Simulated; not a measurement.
# RbSb2: how the settings move a single-point run

Aim: see which settings change the result for RbSb2, by how much, and at what cost.

Method: reference: DFT, PBE, plane waves, PAW.

2 further runs of the same task are left out: 2 that didn't finish.

## 1. The system as given

It takes space group C2/m (No. 12, monoclinic). The conventional cell has a = 14.071 Å, b = 4.202 Å, c = 8.714 Å, α = 90.00°, β = 105.17°, γ = 90.00°. Around Rb (site symmetry m) lie 9 Sb at 3.83 to 4.40 Å and 2 Rb at 4.20 Å. Sb (site symmetry m) is surrounded by 2 Sb at 2.84 Å. Sb (site symmetry m) has 3 Sb at 2.84 to 2.86 Å as nearest neighbours.

Structure file:

```cif
data_structure
_symmetry_space_group_name_H-M 'P 1'
_symmetry_Int_Tables_number 1
_cell_length_a 7.3423
_cell_length_b 7.3423
_cell_length_c 8.7136
_cell_angle_alpha 104.524
_cell_angle_beta 104.524
_cell_angle_gamma 33.252
_cell_volume 248.59
loop_
_atom_site_label
_atom_site_type_symbol
_atom_site_fract_x
_atom_site_fract_y
_atom_site_fract_z
_atom_site_occupancy
Rb1 Rb 0.83668 0.83668 0.30246 1
Rb2 Rb 0.16332 0.16332 0.69754 1
Sb1 Sb 0.56614 0.56614 0.31169 1
Sb2 Sb 0.90443 0.90443 0.89087 1
Sb3 Sb 0.09557 0.09557 0.10913 1
Sb4 Sb 0.43386 0.43386 0.68831 1
```

## 2. The reference run

Contents of input.yaml:

```yaml
crystal:
  lattice:
    - [7.035312661, -2.1007962878, 0.0146014184]
    - [7.035312661, 2.1007962878, 0.0146014184]
    - [-2.2980979129, 0.0, 8.405119367]
  atoms:
    - { symbol: Rb, position: [0.8366812969, 0.8366812969, 0.302461065] }
    - { symbol: Rb, position: [0.1633187031, 0.1633187031, 0.697538935] }
    - { symbol: Sb, position: [0.5661413554, 0.5661413554, 0.3116877035] }
    - { symbol: Sb, position: [0.9044342427, 0.9044342427, 0.8908727797] }
    - { symbol: Sb, position: [0.0955657573, 0.0955657573, 0.1091272203] }
    - { symbol: Sb, position: [0.4338586446, 0.4338586446, 0.6883122965] }
kpoints:
  mp_grid: { grid: [4, 4, 2] }
hamiltonian:
  xc: pbe
scf:
  occupations: { method: fixed }
  n_extra_bands: 5
output:
  forces: true
  stress: true
  eigenvalues: true
  write_density: true
  write_potential: true
  elf: true
  volumetric_format: npy
```

Launch:

```sh
$ dft run input.yaml --threads 4 --pin off --max-ram 4608MiB --backend cpu --events-out ev --progress --plain --runs-dir out
```

The main lines of its log:

```text
[...]
Basis set: ecut = 420 eV, 4863 PW (Γ), exchange–correlation on 100×100×120 points (8 copies of the dense FFT grid, shifted against one another)
[...]
k-points: 14 of 32
[...]
SCF iter   1: F=—  HF=-32474.408227 eV  |F-HF|=—  |Δ(HF+E_count)|=         —  Δρ=2.00e-3  dr2=1.79e-2  ethr=1.77e-3  ⟨swp⟩=5.5  Hψ=2005  notcnv=0  defer=33
preconditioner: auto → Resta (q_TF=auto, 2.249 Å⁻¹)  ε∞=3.3  [insulator: Δε(μ)=0.320 eV  Ē_g=8.962 eV  n_scr=54 (ndim 8)  ℏωp=13.7 eV  f_vac=0.091  ε∞_Penn≈3.3]
SCF iter   2: F=—  HF=-32474.404162 eV  |F-HF|=—  |Δ(HF+E_count)|=   4.07e-3  Δρ=9.66e-4  dr2=4.78e-3  ethr=2.30e-5  ⟨swp⟩=2.6  Hψ=1353  notcnv=0  defer=42
[...]
SCF iter   7: F=—  HF=-32474.404364 eV  |F-HF|=—  |Δ(HF+E_count)|=   1.46e-6  Δρ=8.96e-6  dr2=2.43e-7  ethr=4.52e-9  ⟨swp⟩=2.0  Hψ=716  notcnv=0  defer=37
SCF iter   8: F=-32474.404364 eV  HF=-32474.404364 eV  |F-HF|=9.30e-9  |Δ(HF+E_count)|=   1.96e-7  Δρ=1.43e-6  dr2=7.06e-9  ethr=1.28e-10  ⟨swp⟩=18.9  Hψ=5660  notcnv=0
[...]
SCF converged after 8 iterations
Free energy (F): -32474.404364 eV
[...]
E sigma→0 (E₀):  -32474.404364 eV
Fermi energy:    6.118633 eV
[...]
  P = ⅓ Tr σ = 0.7737 GPa (7.737 kbar)
[...]
```

Run time: 7 s. Hardware: 4 threads of Arm Neoverse N1, shared host; peak memory 0.67 GiB.

## 3. Changed: n_extra_bands 24

input.yaml, as its differences from that of step 2:

```diff
@@ -18,3 +18,3 @@
   occupations: { method: fixed }
-  n_extra_bands: 5
+  n_extra_bands: 24
 output:
@@ -23,5 +23 @@
   eigenvalues: true
-  write_density: true
-  write_potential: true
-  elf: true
-  volumetric_format: npy
```

Launch:

```sh
$ dft run input.yaml --threads 4 --pin off --max-ram 4608MiB --backend cpu --events-out ev --progress --plain --runs-dir out
```

The program printed, cut to the lines that bear on the results:

```text
Warning: RAYON_NUM_THREADS=4 ignored (pool sized by the plan → 4); use --threads N
scf.n_extra_bands = 24 over 39 filled bands (N_el = 78.0): the run solves 63 bands
[...]
Pseudopotentials: kind: paw
Pseudopotential: Rb, paw, valence charge 9, recommended cutoff 420 eV (normal), Rb.paw
Pseudopotential: Sb, paw, valence charge 15, recommended cutoff 420 eV (normal), Sb.paw
Functional definition: PBE
[...]
Crystal: 6 atoms, lattice volume = 248.592 Å³
Basis set: ecut = 420 eV, 4863 PW (Γ), exchange–correlation on 100×100×120 points (8 copies of the dense FFT grid, shifted against one another)
Bands: 63, of which v1, the nominal top of the filled ones, is band 39 counted from 1 (38 counted from 0)
Symmetry: 4 space group operations
Space group: C2/m (ITA 12), of the structure as read, at distance tolerance 6.3e-5 Å
k-points: 14 of 32
[...]
SCF iter   1: F=—  HF=-32474.408562 eV  |F-HF|=—  |Δ(HF+E_count)|=         —  Δρ=1.97e-3  dr2=1.79e-2  ethr=1.77e-3  ⟨swp⟩=5.1  Hψ=2932  notcnv=0  defer=305
[...]
SCF iter   8: F=-32474.404364 eV  HF=-32474.404364 eV  |F-HF|=4.00e-9  |Δ(HF+E_count)|=   2.11e-7  Δρ=1.78e-6  dr2=9.69e-9  ethr=1.28e-10  ⟨swp⟩=19.9  Hψ=7385  notcnv=0
[...]
SCF converged after 8 iterations
Free energy (F): -32474.404364 eV
[...]
E sigma→0 (E₀):  -32474.404364 eV
Fermi energy:    6.118637 eV
[...]
--- Forces (eV/Å), atoms counted from 1 ---
  atom   1  Rb    -0.00705243     0.00000000    -0.00251971
  atom   2  Rb     0.00705243    -0.00000000     0.00251971
  atom   3  Sb    -0.11825570    -0.00000000     0.14807031
  atom   4  Sb    -0.15517020     0.00000000     0.13957212
  atom   5  Sb     0.15517020    -0.00000000    -0.13957212
  atom   6  Sb     0.11825570     0.00000000    -0.14807031
[...]
--- Stress (GPa, compression-positive) ---
        0.493737       0.000000      -0.065735
        0.000000       1.295632      -0.000000
       -0.065735      -0.000000       0.531776
  P = ⅓ Tr σ = 0.7737 GPa (7.737 kbar)
--- Band table (eV; the first three rows and the last of 14) ---
[...]
```

It took 7 s on 4 threads of Arm Neoverse N1, shared host; peak memory 0.75 GiB.

Energy and cycle count are those of the reference, so the change (band count) left the result and the number of cycles as they were.

## 4. Variant: n_extra_bands 1

input.yaml, as its differences from that of step 2:

```diff
@@ -18,3 +18,3 @@
   occupations: { method: fixed }
-  n_extra_bands: 5
+  n_extra_bands: 1
 output:
@@ -23,5 +23 @@
   eigenvalues: true
-  write_density: true
-  write_potential: true
-  elf: true
-  volumetric_format: npy
```

Launch:

```sh
$ dft run input.yaml --threads 4 --pin off --max-ram 4608MiB --backend cpu --events-out ev --progress --plain --runs-dir out
```

The program printed, cut to the lines that bear on the results:

```text
Warning: RAYON_NUM_THREADS=4 ignored (pool sized by the plan → 4); use --threads N
scf.n_extra_bands = 1 over 39 filled bands (N_el = 78.0): the run solves 40 bands
[...]
[... 4 set-up lines as earlier in the session ...]
[...]
Crystal: 6 atoms, lattice volume = 248.592 Å³
Basis set: ecut = 420 eV, 4863 PW (Γ), exchange–correlation on 100×100×120 points (8 copies of the dense FFT grid, shifted against one another)
Bands: 40, of which v1, the nominal top of the filled ones, is band 39 counted from 1 (38 counted from 0)
[... 2 set-up lines as earlier in the session ...]
k-points: 14 of 32
[...]
SCF iter   1: F=—  HF=-32474.408369 eV  |F-HF|=—  |Δ(HF+E_count)|=         —  Δρ=1.98e-3  dr2=1.76e-2  ethr=1.77e-3  ⟨swp⟩=5.1  Hψ=1933  notcnv=0
[...]
SCF iter   8: F=-32474.404364 eV  HF=-32474.404364 eV  |F-HF|=7.55e-9  |Δ(HF+E_count)|=   2.19e-7  Δρ=1.87e-6  dr2=1.08e-8  ethr=1.28e-10  ⟨swp⟩=6.8  Hψ=2687  notcnv=0
[...]
SCF converged after 8 iterations
Free energy (F): -32474.404364 eV
[...]
E sigma→0 (E₀):  -32474.404364 eV
Fermi energy:    6.118629 eV
[...]
--- Forces (eV/Å), atoms counted from 1 ---
  atom   1  Rb    -0.00707786     0.00000000    -0.00250894
  atom   2  Rb     0.00707786    -0.00000000     0.00250894
  atom   3  Sb    -0.11828147    -0.00000000     0.14805122
  atom   4  Sb    -0.15513018     0.00000000     0.13958850
  atom   5  Sb     0.15513018    -0.00000000    -0.13958850
  atom   6  Sb     0.11828147     0.00000000    -0.14805122
[...]
--- Stress (GPa, compression-positive) ---
        0.493700       0.000000      -0.065755
        0.000000       1.295587      -0.000000
       -0.065755      -0.000000       0.531729
  P = ⅓ Tr σ = 0.7737 GPa (7.737 kbar)
--- Band table (eV; the first three rows and the last of 14) ---
[...]
```

It took 5.1 s on 4 threads of Arm Neoverse N1, shared host; peak memory 0.67 GiB.

Energy and cycle count are those of the reference, so the change (band count) left the result and the number of cycles as they were.

## 5. Changing settings: ecutrho_ratio 12

input.yaml, as its differences from that of step 2:

```diff
@@ -19,2 +19,3 @@
   n_extra_bands: 5
+  max_iter: 68
 output:
@@ -23,5 +24,3 @@
   eigenvalues: true
-  write_density: true
-  write_potential: true
-  elf: true
-  volumetric_format: npy
+basis:
+  ecutrho_ratio: 12
```

Launch:

```sh
$ dft run input.yaml --threads 4 --pin off --max-ram 4608MiB --backend cpu --events-out ev --progress --plain --runs-dir out
```

The program printed, cut to the lines that bear on the results:

```text
Warning: RAYON_NUM_THREADS=4 ignored (pool sized by the plan → 4); use --threads N
scf.n_extra_bands = 5 over 39 filled bands (N_el = 78.0): the run solves 44 bands
[...]
[... 4 set-up lines as earlier in the session ...]
[...]
Crystal: 6 atoms, lattice volume = 248.592 Å³
Basis set: ecut = 420 eV, 4863 PW (Γ), exchange–correlation on 180×180×216 points (8 copies of the dense FFT grid, shifted against one another)
Bands: 44, of which v1, the nominal top of the filled ones, is band 39 counted from 1 (38 counted from 0)
[... 2 set-up lines as earlier in the session ...]
k-points: 14 of 32
[...]
SCF iter   1: F=—  HF=-32474.408284 eV  |F-HF|=—  |Δ(HF+E_count)|=         —  Δρ=2.00e-3  dr2=1.79e-2  ethr=1.77e-3  ⟨swp⟩=5.5  Hψ=2005  notcnv=0  defer=33
[...]
SCF iter   8: F=-32474.404366 eV  HF=-32474.404366 eV  |F-HF|=9.31e-9  |Δ(HF+E_count)|=   1.96e-7  Δρ=1.43e-6  dr2=7.06e-9  ethr=1.28e-10  ⟨swp⟩=14.1  Hψ=3425  notcnv=0
[...]
SCF converged after 8 iterations
Free energy (F): -32474.404366 eV
[...]
E sigma→0 (E₀):  -32474.404366 eV
Fermi energy:    6.118633 eV
[...]
--- Forces (eV/Å), atoms counted from 1 ---
  atom   1  Rb    -0.00707539     0.00000000    -0.00251104
  atom   2  Rb     0.00707539    -0.00000000     0.00251104
  atom   3  Sb    -0.11828011    -0.00000000     0.14805779
  atom   4  Sb    -0.15513988     0.00000000     0.13958519
  atom   5  Sb     0.15513988    -0.00000000    -0.13958519
  atom   6  Sb     0.11828011     0.00000000    -0.14805779
[...]
--- Stress (GPa, compression-positive) ---
        0.493712       0.000000      -0.065747
        0.000000       1.295603      -0.000000
       -0.065747      -0.000000       0.531753
  P = ⅓ Tr σ = 0.7737 GPa (7.737 kbar)
--- Band table (eV; the first three rows and the last of 14) ---
[...]
```

Run time: 7.7 s. Hardware: 4 threads of Arm Neoverse N1, shared host; peak memory 1.3 GiB.

Changing the numerical grids hardly moves the energy: 0.0 meV/atom.

## 6. A run with other settings

input.yaml, as its differences from that of step 2:

```diff
@@ -19,2 +19,4 @@
   n_extra_bands: 5
+  convergence: { dr2_threshold: 0.0001 }
+  max_iter: 68
 output:
@@ -23,5 +25 @@
   eigenvalues: true
-  write_density: true
-  write_potential: true
-  elf: true
-  volumetric_format: npy
```

Launch:

```sh
$ dft run input.yaml --threads 4 --pin off --max-ram 4608MiB --backend cpu --events-out ev --progress --plain --runs-dir out
```

The program printed, cut to the lines that bear on the results:

```text
Warning: scf.convergence.dr2_threshold = 1e-4 eV is looser than this run's default, which is 1e-7 eV or tighter. The error in the forces grows as the threshold's square root, so leave the key out unless less accurate forces are enough
Warning: output.stress: scf.convergence.dr2_threshold = 1e-4 eV is looser than the 6e-10 eV advised for a printed stress (1e-10 eV for each atom of the cell: 6). What an SCF threshold leaves in a stress goes as its square root, and in the free energy as the threshold itself, and one [...]
Warning: RAYON_NUM_THREADS=4 ignored (pool sized by the plan → 4); use --threads N
scf.n_extra_bands = 5 over 39 filled bands (N_el = 78.0): the run solves 44 bands
[...]
[... 4 set-up lines as earlier in the session ...]
[...]
Crystal: 6 atoms, lattice volume = 248.592 Å³
Basis set: ecut = 420 eV, 4863 PW (Γ), exchange–correlation on 100×100×120 points (8 copies of the dense FFT grid, shifted against one another)
Bands: 44, of which v1, the nominal top of the filled ones, is band 39 counted from 1 (38 counted from 0)
[... 2 set-up lines as earlier in the session ...]
k-points: 14 of 32
[...]
SCF iter   1: F=—  HF=-32474.408227 eV  |F-HF|=—  |Δ(HF+E_count)|=         —  Δρ=2.00e-3  dr2=1.79e-2  ethr=1.77e-3  ⟨swp⟩=5.5  Hψ=2005  notcnv=0  defer=33
[...]
SCF iter   6: F=-32474.404362 eV  HF=-32474.404363 eV  |F-HF|=5.44e-7  |Δ(HF+E_count)|=   7.67e-6  Δρ=2.61e-5  dr2=3.64e-6  ethr=2.90e-8  ⟨swp⟩=11.8  Hψ=3298  notcnv=0
[...]
SCF converged after 6 iterations
Free energy (F): -32474.404362 eV
[...]
E sigma→0 (E₀):  -32474.404362 eV
Fermi energy:    6.118930 eV
[...]
--- Forces (eV/Å), atoms counted from 1 ---
  atom   1  Rb    -0.00720433     0.00000000    -0.00308988
  atom   2  Rb     0.00720433    -0.00000000     0.00308988
  atom   3  Sb    -0.11829871    -0.00000000     0.14853172
  atom   4  Sb    -0.15531897     0.00000000     0.13936221
  atom   5  Sb     0.15531897    -0.00000000    -0.13936221
  atom   6  Sb     0.11829871     0.00000000    -0.14853172
[...]
--- Stress (GPa, compression-positive) ---
        0.493992       0.000000      -0.064933
        0.000000       1.295878      -0.000000
       -0.064934      -0.000000       0.532156
  P = ⅓ Tr σ = 0.7740 GPa (7.740 kbar)
--- Band table (eV; the first three rows and the last of 14) ---
[...]
```

Run time: 5.4 s. Hardware: 4 threads of Arm Neoverse N1, shared host; peak memory 0.67 GiB.

## 7. A look at that input

The program finished normally, with warnings (force scf threshold loose, stress scf threshold loose). Its log warns: «scf.convergence.dr2_threshold = 1e-4 eV is looser than this run's default, which is 1e-7 eV or tighter. The error in the forces grows as the threshold's square root ...»

In the input, scf.convergence.dr2_threshold is 0.0001. The threshold is looser than the default, so the loop may stop short of self-consistency.

The way back: delete scf.convergence.dr2_threshold (the default then holds).

The changed convergence setting doesn't alter the result here (within 0.5 meV/atom).

## 8. Changing settings: mp_grid.grid [4, 4, 4]

input.yaml, as its differences from that of step 2:

```diff
@@ -13,3 +13,3 @@
 kpoints:
-  mp_grid: { grid: [4, 4, 2] }
+  mp_grid: { grid: [4, 4, 4] }
 hamiltonian:
@@ -23,5 +23 @@
   eigenvalues: true
-  write_density: true
-  write_potential: true
-  elf: true
-  volumetric_format: npy
```

Launch:

```sh
$ dft run input.yaml --threads 4 --pin off --max-ram 4608MiB --backend cpu --events-out ev --progress --plain --runs-dir out
```

The program printed, cut to the lines that bear on the results:

```text
Warning: RAYON_NUM_THREADS=4 ignored (pool sized by the plan → 4); use --threads N
scf.n_extra_bands = 5 over 39 filled bands (N_el = 78.0): the run solves 44 bands
[...]
[... 4 set-up lines as earlier in the session ...]
[...]
Crystal: 6 atoms, lattice volume = 248.592 Å³
Basis set: ecut = 420 eV, 4863 PW (Γ), exchange–correlation on 100×100×120 points (8 copies of the dense FFT grid, shifted against one another)
Bands: 44, of which v1, the nominal top of the filled ones, is band 39 counted from 1 (38 counted from 0)
[... 2 set-up lines as earlier in the session ...]
k-points: 24 of 64
[...]
SCF iter   1: F=—  HF=-32474.415782 eV  |F-HF|=—  |Δ(HF+E_count)|=         —  Δρ=1.98e-3  dr2=1.76e-2  ethr=1.77e-3  ⟨swp⟩=5.3  Hψ=3432  notcnv=0  defer=58
[...]
SCF iter   8: F=-32474.411994 eV  HF=-32474.411994 eV  |F-HF|=9.30e-9  |Δ(HF+E_count)|=   1.95e-7  Δρ=1.43e-6  dr2=6.80e-9  ethr=1.28e-10  ⟨swp⟩=14.3  Hψ=5896  notcnv=0
[...]
SCF converged after 8 iterations
Free energy (F): -32474.411994 eV
[...]
E sigma→0 (E₀):  -32474.411994 eV
Fermi energy:    6.116724 eV
[...]
--- Forces (eV/Å), atoms counted from 1 ---
  atom   1  Rb    -0.00544507     0.00000000     0.00024505
  atom   2  Rb     0.00544507    -0.00000000    -0.00024505
  atom   3  Sb    -0.11032166    -0.00000000     0.13594394
  atom   4  Sb    -0.16133149     0.00000000     0.11721688
  atom   5  Sb     0.16133149    -0.00000000    -0.11721688
  atom   6  Sb     0.11032166     0.00000000    -0.13594394
[...]
--- Stress (GPa, compression-positive) ---
        0.507747       0.000000      -0.029472
        0.000000       1.289394      -0.000000
       -0.029472      -0.000000       0.503146
  P = ⅓ Tr σ = 0.7668 GPa (7.668 kbar)
--- Band table (eV; the first three rows and the last of 24) ---
[...]
```

Wall time 8.8 s (4 threads of Arm Neoverse N1, shared host); peak memory 0.73 GiB.

Changing the k-point mesh moves the energy by -1.3 meV/atom. Sampling errors of the energy have no fixed sign.

## 9. All runs together

```
                      run     ending  energy change  pressure (GPa)  gap (eV)  force (eV/Å)  cycles   time
                reference  converged              0             0.8      0.30          0.21       8    7 s
      1: n_extra_bands 24  converged   0.0 meV/atom             0.8      0.30          0.21       8    7 s
       2: n_extra_bands 1  converged   0.0 meV/atom             0.8      0.30          0.21       8  5.1 s
      3: ecutrho_ratio 12  converged   0.0 meV/atom             0.8      0.30          0.21       8  7.7 s
  4: dr2_threshold 0.0001  converged   0.0 meV/atom             0.8      0.30          0.21       6  5.4 s
5: mp_grid.grid [4, 4, 4]  converged  -1.3 meV/atom             0.8      0.30          0.20       8  8.8 s
```

Times don't compare one to one where runs were asked for different outputs or read a saved state (see the inputs); cycles may leave out searches for a lower state.

Residual by cycle in the longest SCF loop of each run; runs are numbered as in the table. The quantity is the density residual dr2, in eV.

```
cycle  reference    run 1   run 2    run 3    run 4   run 5
    1     0.0179   0.0179  0.0176   0.0179   0.0179  0.0176
    2    0.00478  0.00349  0.0052  0.00478  0.00478  0.0048
    3     5.7e-4   6.1e-4  6.0e-4   5.7e-4   5.7e-4  5.7e-4
    4     9.1e-5   1.2e-4  9.9e-5   9.1e-5   9.1e-5  9.2e-5
    5     2.3e-5   2.9e-5  1.5e-5   2.3e-5   2.3e-5  2.2e-5
    6     3.5e-6   3.1e-6  4.4e-6   3.5e-6   3.6e-6  3.6e-6
    7     2.4e-7   2.1e-7  1.8e-7   2.4e-7        -  2.4e-7
    8     7.1e-9   9.7e-9  1.1e-8   7.1e-9        -  6.8e-9
```

Of the converged runs whose energies compare with the reference's, «mp_grid.grid [4, 4, 4]» moves the energy most (-1.3 meV/atom).
